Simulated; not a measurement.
Write the native input for the program that does the following.

| Quantity | Value |
| --- | --- |
| Task | single point |
| Functional | PBE |
| Potentials or basis | built-in PAW |
| Cutoff | 420 eV (not typed: the program's choice for these potentials) |
| k mesh | 6 × 6 × 1 |
| Occupations | fermi-dirac, width 0.05 eV |
| Spin | no spin polarisation |
| Boundary along the surface normal | dipole_correction |
| Miller | [0, 0, 1] |
| Adsorbate | H2O |
| Bulk formula | NiO2 |

Slab: Ni4H2O9, a slab with vacuum.

```
O Ni H
1.0
     5.62820    0.00000    0.00000
    -2.81410    4.87540    0.00000
     0.00000    0.00000   20.69689
O Ni H
9 4 2
Cartesian
  1.4070 2.3964 8.0000
  0.0000 4.8341 8.0000
  4.2211 2.3964 8.0000
  2.8141 4.8341 8.0000
  0.0000 3.2560 10.0907
  1.4070 0.8183 10.0907
  2.8141 3.2560 10.0907
  4.2211 0.8183 10.0907
  -0.7035 2.0371 11.8107
  0.0000 1.6073 9.0453
  -1.4070 4.0450 9.0453
  2.8141 1.6073 9.0453
  1.4070 4.0450 9.0453
  0.0792 2.0146 12.4169
  -1.4863 2.0597 12.4169
```

The cell isn't the ideal one: H2O (donor) over a bridge site of the (0 0 1) slab of NiO2, cut from the database cell, not relaxed.

These files were run (other wordings do the same):

input.yaml

```yaml
crystal:
  lattice:
    - [5.6282, 0.0, 0.0]
    - [-2.8141, 4.8754, 0.0]
    - [0.0, 0.0, 20.69689322]
  atoms:
    - { symbol: O, position: [0.4957618124, 0.4915236247, 0.3865314429] }
    - { symbol: O, position: [0.4957618124, 0.9915236247, 0.3865314429] }
    - { symbol: O, position: [0.9957618124, 0.4915236247, 0.3865314429] }
    - { symbol: O, position: [0.9957618124, 0.9915236247, 0.3865314429] }
    - { symbol: Ni, position: [0.164839808, 0.329679616, 0.4370388596] }
    - { symbol: Ni, position: [0.164839808, 0.829679616, 0.4370388596] }
    - { symbol: Ni, position: [0.664839808, 0.329679616, 0.4370388596] }
    - { symbol: Ni, position: [0.664839808, 0.829679616, 0.4370388596] }
    - { symbol: O, position: [0.3339178037, 0.6678356073, 0.4875462763] }
    - { symbol: O, position: [0.3339178037, 0.1678356073, 0.4875462763] }
    - { symbol: O, position: [0.8339178037, 0.6678356073, 0.4875462763] }
    - { symbol: O, position: [0.8339178037, 0.1678356073, 0.4875462763] }
    - { symbol: O, position: [0.0839178037, 0.4178356073, 0.5706505365] }
    - { symbol: H, position: [0.2206787632, 0.4132104534, 0.5999399566] }
    - { symbol: H, position: [-0.0528431559, 0.4224607612, 0.5999399566] }
hamiltonian:
  xc: pbe
  pseudopotentials: { kind: paw }
kpoints:
  mp_grid: { grid: [6, 6, 1] }
scf:
  occupations: { method: fermi_dirac, width: 0.05 }
output:
  forces: true
  eigenvalues: true
efield:
  axis: 3
  dipole_correction: true
  ramp_width: 0.04
```

Potentials or basis: built-in PAW.

Launch:

```bash
$ dft run input.yaml --threads 4 --pin off --max-ram 11264MiB --backend cpu --events-out ev --progress --plain --runs-dir out
```

It gave:

```yaml
Largest_force: 2.938 eV/Å
Band_gap_on_the_k_mesh: 1.14 eV, direct
Work_function_of_the_upper_face: 4.84 eV
Work_function_of_the_lower_face: 7.75 eV
Dipole_across_the_slab: 0.440 e·Å
```

Run time: 32 s on 4 threads of Arm Neoverse V1, on a shared host, peak memory 1.6 GiB.
